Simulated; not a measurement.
Runs of the program on InPt. It takes space group R-3m (No. 166, trigonal). Conventional cell: a = 3.165 Å, b = 3.165 Å, c = 12.986 Å, α = 90.00°, β = 90.00°, γ = 120.00°. Around Pt (site symmetry -3m) lie 6 In at 2.83 Å and 6 Pt at 3.16 Å. In (site symmetry -3m) has 6 Pt at 2.83 Å and 6 In at 3.16 Å as nearest neighbours. The cell comes from a database or a generator and needn't be the stable form of this composition.

```tsv
task	level	k mesh	cutoff (eV)	points for each segment of the path	mesh quality	gap on the mesh (eV)	pressure (GPa)
band structure	LDA	10 × 10 × 10	420	14	not flagged	none	(a)
single point	B3LYP	5 × 5 × 5	420	-	coarse	none	-
band structure	r2SCAN	10 × 10 × 10	500	14	not flagged	none	-4.4
band structure	HSEsol	5 × 5 × 5	420	4	coarse	none	-
band structure	HSE06	5 × 5 × 5	420	4	coarse	none	-
```

Alike in all rows: potentials or basis built-in PAW; no spin polarisation; cell as given; smearing fermi-dirac 0.05 eV.

Fill in the values left out.

(a) -10.4.


A k mesh can miss the band edges, and the runs leave out spin-orbit coupling on In, Pt.

A gap of «none» marks a metal or a gap under the smearing width.

Not every run made on this cell is shown here.

Run times: 5 timed runs behind this (inputs of 2 atoms) took 3.9 to 54 s of wall time each (median 39 s), on 2 threads of AMD EPYC 7R13 (Zen 3) or Arm Neoverse V2, plus one NVIDIA H100 GPU for 3 of the runs. The hosts were shared, and the program was a development build.
